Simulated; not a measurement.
# FH₆NSi₂Zn: single points with varied inputs, part 2 of 2

Gaussian basis; the settings change from run to run. The steps go on from the part before.

### Step 5. B3LYP/6-31G*

Options: atoms shaken by 0.15 Å.

Contents of in.yaml:

```yaml
crystal:
  periodic: [false, false, false]
  atoms:
    - {symbol: F, position_ang: [-1.899267, 3.002355, 1.391546]}
    - {symbol: Zn, position_ang: [-0.932123, 1.777059, 0.774466]}
    - {symbol: N, position_ang: [-0.160146, -0.082589, 0.094792]}
    - {symbol: Si, position_ang: [-0.301937, -1.407352, 0.618226]}
    - {symbol: Si, position_ang: [0.621268, 0.419996, -1.419412]}
    - {symbol: H, position_ang: [-0.858609, -2.581144, -0.271207]}
    - {symbol: H, position_ang: [0.742686, -2.285629, 1.606931]}
    - {symbol: H, position_ang: [-1.310867, -1.398273, 2.162226]}
    - {symbol: H, position_ang: [0.941423, 1.935733, -1.381238]}
    - {symbol: H, position_ang: [0.445952, -0.509918, -2.432200]}
    - {symbol: H, position_ang: [2.293066, 0.062094, -0.979218]}
basis:
  gaussian: {orbitals: "6-31G*"}
hamiltonian: {xc: {name: B3LYP}}
output: {forces: true}
```

Launch:

```bash
$ dft run in.yaml --threads 4 --pin off --events-out ev --progress --plain --max-ram 11315MiB
```

Standard output, cut to the lines that bear on the results:

```text
Functional definition: B3LYP
  name "B3LYP"
  cite "Stephens, Devlin, Chabalowski & Frisch, J. Phys. Chem. 98, 11623 (1994) doi:10.1021/j100096a001"
  cite "Becke, Phys. Rev. A 38, 3098 (1988) doi:10.1103/PhysRevA.38.3098"
  cite "Lee, Yang & Parr, Phys. Rev. B 37, 785 (1988) doi:10.1103/PhysRevB.37.785"
  cite "Vosko, Wilk & Nusair, Can. J. Phys. 58, 1200 (1980) doi:10.1139/p80-159"
[...]
1112 factors; integrals over basis functions are off by at most 8.2e-4 eV
[...]
mean field -68469.13949281 eV, -2516.1944663113 hartree, gradient 7.1e-5 eV, S^2 0.000000; 0 other end points of the search recorded, 0 dependent functions left out
[...]
reference -68469.13980367 eV, -2516.1944777351 hartree; 40, 40 occupied and 76, 76 virtual orbitals, 1112 factors
Total energy: -68469.13980367 eV, -2516.1944777351 hartree
Atom 0 at    -1.899267     3.002355     1.391546 Å, force    -0.472397     0.860969     0.252474 eV/Å
Atom 1 at    -0.932123     1.777059     0.774466 Å, force     1.376005    -3.731269    -0.720228 eV/Å
Atom 2 at    -0.160146    -0.082589     0.094792 Å, force     0.639669    17.883569    -6.654184 eV/Å
Atom 3 at    -0.301937    -1.407352     0.618226 Å, force    -2.935908   -17.136507    10.414024 eV/Å
Atom 4 at     0.621268     0.419996    -1.419412 Å, force     4.820406     0.454782     4.363687 eV/Å
Atom 5 at    -0.858609    -2.581144    -0.271207 Å, force     0.349775     1.129637     0.293864 eV/Å
Atom 6 at     0.742686    -2.285629     1.606931 Å, force    -0.418544     1.359173    -1.771193 eV/Å
Atom 7 at    -1.310867    -1.398273     2.162226 Å, force     0.816663     0.237807    -2.409519 eV/Å
Atom 8 at     0.941423     1.935733    -1.381238 Å, force    -1.137338    -0.741238    -0.667713 eV/Å
Atom 9 at     0.445952    -0.509918    -2.432200 Å, force    -0.848974    -0.757426    -2.119391 eV/Å
Atom 10 at     2.293066     0.062094    -0.979218 Å, force    -2.189355     0.440503    -0.981820 eV/Å
Dipole moment:     0.033374     0.748309    -0.718657 e Å
```

It took 1.6 s on 4 threads of Intel Xeon 6975P-C, shared host.

Largest force 20.267 eV/Å, dipole 4.99 D.

### Step 6. BHLYP/x2c-TZVPPall

Options: D3(BJ) with three-body dispersion.

Contents of in.yaml:

```yaml
crystal:
  periodic: [false, false, false]
  atoms:
    - {symbol: F, position_ang: [-1.825986, 2.974762, 1.456426]}
    - {symbol: Zn, position_ang: [-0.984616, 1.605640, 0.787962]}
    - {symbol: N, position_ang: [-0.107521, 0.179550, 0.092115]}
    - {symbol: Si, position_ang: [-0.362988, -1.369262, 0.812534]}
    - {symbol: Si, position_ang: [0.939010, 0.441149, -1.256745]}
    - {symbol: H, position_ang: [-0.933515, -2.341705, -0.160141]}
    - {symbol: H, position_ang: [0.903864, -1.946376, 1.340965]}
    - {symbol: H, position_ang: [-1.320942, -1.208118, 1.942974]}
    - {symbol: H, position_ang: [0.907830, 1.891263, -1.599863]}
    - {symbol: H, position_ang: [0.506691, -0.339603, -2.448705]}
    - {symbol: H, position_ang: [2.343472, 0.055600, -0.946823]}
basis:
  gaussian: {orbitals: x2c-TZVPPall}
hamiltonian: {xc: {name: BHLYP}, dispersion: d3bjatm}
```

The command is unchanged.

Standard output:

```text
Functional definition: BHLYP
  name "BHLYP"
  cite "Becke, J. Chem. Phys. 98, 1372 (1993) doi:10.1063/1.464304"
  cite "Becke, Phys. Rev. A 38, 3098 (1988) doi:10.1103/PhysRevA.38.3098"
  cite "Lee, Yang & Parr, Phys. Rev. B 37, 785 (1988) doi:10.1103/PhysRevB.37.785"
  parameter a = 0.5
  exchange = (1 - a)*b88_x + a*exact_x
  correlation = lyp_c
1980 factors; their error is unknown
mean field evaluation 1: about -68958.2936 eV, gradient 6.9e1 eV
mean field evaluation 2: about -68949.6866 eV, gradient 1.0e2 eV
mean field evaluation 4: about -68966.0057 eV, gradient 5.8e0 eV
mean field evaluation 8: about -68966.0342 eV, gradient 1.1e-1 eV
mean field evaluation 16: about -68966.5160 eV, gradient 8.8e-5 eV
mean field -68966.51595561 eV, -2534.4727141852 hartree, gradient 1.4e-5 eV, S^2 0.000000; 0 other end points of the search recorded, 0 dependent functions left out
reference -68966.51615800 eV, -2534.4727216228 hartree; 40, 40 occupied and 254, 254 virtual orbitals, 1980 factors
Total energy: -68966.96188184 eV, -2534.4891016718 hartree
Relativity: scalar
```

It took 3 s on 4 threads of Intel Xeon 6975P-C, shared host; peak memory 0.83 GiB.

### Step 7. r2SCAN/def2-mTZVP

Options: charge +1, multiplicity 2, atoms shaken by 0.15 Å, rVV10 dispersion.

Contents of in.yaml:

```yaml
crystal:
  periodic: [false, false, false]
  atoms:
    - {symbol: F, position_ang: [-1.735720, 2.929574, 1.398304]}
    - {symbol: Zn, position_ang: [-1.318655, 1.393194, 0.484561]}
    - {symbol: N, position_ang: [-0.078888, -0.051151, -0.038360]}
    - {symbol: Si, position_ang: [-0.564464, -1.589566, 0.856897]}
    - {symbol: Si, position_ang: [1.014595, 0.430088, -1.427038]}
    - {symbol: H, position_ang: [-1.232237, -2.352891, 0.006271]}
    - {symbol: H, position_ang: [0.811405, -1.933984, 1.171350]}
    - {symbol: H, position_ang: [-1.307666, -1.239276, 1.944425]}
    - {symbol: H, position_ang: [0.738523, 1.872987, -1.435269]}
    - {symbol: H, position_ang: [0.522559, -0.448098, -2.358421]}
    - {symbol: H, position_ang: [2.590018, 0.106204, -0.970211]}
basis:
  gaussian: {orbitals: def2-mTZVP}
total_charge: 1
magnetization: {spin_polarized: true, initial_magnetization: 1}
hamiltonian: {xc: {name: r2SCAN}, dispersion: rvv10}
```

Launched as before.

Standard output, cut to the lines that bear on the results:

```text
Functional definition: r2SCAN+rVV10
  name "r2SCAN+rVV10"
  cite "Furness, Kaplan, Ning, Perdew & Sun, J. Phys. Chem. Lett. 11, 8208 (2020) doi:10.1021/acs.jpclett.0c02405"
  cite "Furness, Kaplan, Ning, Perdew & Sun, J. Phys. Chem. Lett. 11, 9248 (2020) doi:10.1021/acs.jpclett.0c03077"
  cite "Vydrov & Van Voorhis, J. Chem. Phys. 133, 244103 (2010) doi:10.1063/1.3521275"
  cite "Sabatini, Gorni & de Gironcoli, Phys. Rev. B 87, 041108(R) (2013) doi:10.1103/PhysRevB.87.041108"
  cite "Ning et al., Phys. Rev. B 106, 075422 (2022) doi:10.1103/PhysRevB.106.075422"
  parent "r2scan"
[...]
1351 factors; their error is unknown
[...]
mean field -68465.61649204 eV, -2516.0649984207 hartree, gradient 8.4e-5 eV, S^2 0.758654; 2 other end points of the search recorded, 0 dependent functions left out
reference -68465.61650946 eV, -2516.0649990610 hartree; 40, 39 occupied and 93, 94 virtual orbitals, 1351 factors
Total energy: -68465.61650946 eV, -2516.0649990610 hartree
```

It took 4.7 s on 4 threads of Intel Xeon 6975P-C, shared host.

⟨S²⟩ 0.759.

### Step 8. B97/aug-cc-pVTZ

Contents of in.yaml:

```yaml
crystal:
  periodic: [false, false, false]
  atoms:
    - {symbol: F, position_ang: [-1.825986, 2.974762, 1.456426]}
    - {symbol: Zn, position_ang: [-0.984616, 1.605640, 0.787962]}
    - {symbol: N, position_ang: [-0.107521, 0.179550, 0.092115]}
    - {symbol: Si, position_ang: [-0.362988, -1.369262, 0.812534]}
    - {symbol: Si, position_ang: [0.939010, 0.441149, -1.256745]}
    - {symbol: H, position_ang: [-0.933515, -2.341705, -0.160141]}
    - {symbol: H, position_ang: [0.903864, -1.946376, 1.340965]}
    - {symbol: H, position_ang: [-1.320942, -1.208118, 1.942974]}
    - {symbol: H, position_ang: [0.907830, 1.891263, -1.599863]}
    - {symbol: H, position_ang: [0.506691, -0.339603, -2.448705]}
    - {symbol: H, position_ang: [2.343472, 0.055600, -0.946823]}
basis:
  gaussian: {orbitals: aug-cc-pVTZ}
hamiltonian: {xc: {name: B97}}
```

Same command.

Standard output, cut to the lines that bear on the results:

```text
Functional definition: B97
  name "B97"
  cite "Becke, J. Chem. Phys. 107, 8554 (1997) doi:10.1063/1.475007"
[...]
      + integral(e_c_pw_opposite_spin*poly(b97_u_opposite, cos0, cos1, cos2))
2164 factors; their error is unknown
[...]
mean field -68479.46295747 eV, -2516.5738466399 hartree, gradient 4.5e-5 eV, S^2 0.000000; 0 other end points of the search recorded, 0 dependent functions left out
reference -68479.46300710 eV, -2516.5738484638 hartree; 40, 40 occupied and 383, 383 virtual orbitals, 2164 factors
Total energy: -68479.46300710 eV, -2516.5738484638 hartree
```

Run time: 11 s. Hardware: 4 threads of Intel Xeon 6975P-C, shared host; peak memory 1.8 GiB.

### Step 9. wB97X/cc-pVTZ

Edit in.yaml of step 8 so:

```diff
@@ -15,3 +15,3 @@
 basis:
-  gaussian: {orbitals: aug-cc-pVTZ}
-hamiltonian: {xc: {name: B97}}
+  gaussian: {orbitals: cc-pVTZ}
+hamiltonian: {xc: {name: wB97X}}
```

Same command.

Standard output, cut to the lines that bear on the results:

```text
Functional definition: wB97X
  name "wB97X"
  cite "Chai & Head-Gordon, J. Chem. Phys. 128, 084106 (2008) doi:10.1063/1.2834918"
  cite "Becke, J. Chem. Phys. 107, 8554 (1997) doi:10.1063/1.475007"
[...]
  # The coefficients of nought are those of the uniform gas.
[...]
      + exact_x_lr(omega)
[...]
      + integral(e_c_pw_opposite_spin*poly(b97_u_opposite, 1, cos1, cos2, cos3, cos4))
1833 factors; their error is unknown
341 factors; integrals over basis functions are off by at most 1.7e-5 eV
[...]
mean field -68485.26263354 eV, -2516.7869808042 hartree, gradient 2.2e-5 eV, S^2 0.000000; 0 other end points of the search recorded, 0 dependent functions left out
reference -68485.26258307 eV, -2516.7869789497 hartree; 40, 40 occupied and 240, 240 virtual orbitals, 1833 factors
Total energy: -68485.26258307 eV, -2516.7869789497 hartree
```

Run time: 6 s. Hardware: 4 threads of Intel Xeon 6975P-C, shared host; peak memory 0.97 GiB.

### Step 10. All runs side by side

| level | charge | multiplicity | geometry | functions | energy (eV) | time |
| --- | --- | --- | --- | --- | --- | --- |
| B2PLYP/6-31G* | -1 | 2 | shaken | 116 | -68451.278 | 2.7 s |
| wB97M-V/pcseg-2 | -1 | 2 | scaled | 268 | -68479.277 | 15 s |
| RPBE/cc-pVTZ-DK | 0 | 1 | relaxed | 280 | -68967.438 | 3.8 s |
| B3LYP/6-31G* | 0 | 1 | shaken | 116 | -68469.140 | 1.6 s |
| BHLYP/x2c-TZVPPall | 0 | 1 | relaxed | 294 | -68966.962 | 3 s |
| r2SCAN/def2-mTZVP | 1 | 2 | shaken | 133 | -68465.617 | 4.7 s |
| B97/aug-cc-pVTZ | 0 | 1 | relaxed | 423 | -68479.463 | 11 s |
| wB97X/cc-pVTZ | 0 | 1 | relaxed | 280 | -68485.263 | 6 s |

### Step 11. Outcome

This closing draws on all 2 parts.

```
                                         quantity                  value
                                             runs                      8
                                         quickest    B3LYP/6-31G*, 1.6 s
                                          slowest  wB97M-V/pcseg-2, 15 s
spread of total energies, same state and geometry               488.0 eV
```

Run time spans a factor of 9, from B3LYP/6-31G* to wB97M-V/pcseg-2. The jobs differ in tasks and options as well as level. The totals spread over 488 eV; they can't be compared across methods or bases. Some of these runs are scalar-relativistic and others not, which shifts the totals of all-electron atoms past neon by several eV an atom and more; core potentials, where a basis has them, take the core out of the total altogether. At the PBE0-D4/def2-TZVP geometry and in the same state, the sound runs without point charges leave forces up to 0.57 eV/Å (RPBE/cc-pVTZ-DK), against 20.3 eV/Å where the atoms were moved.
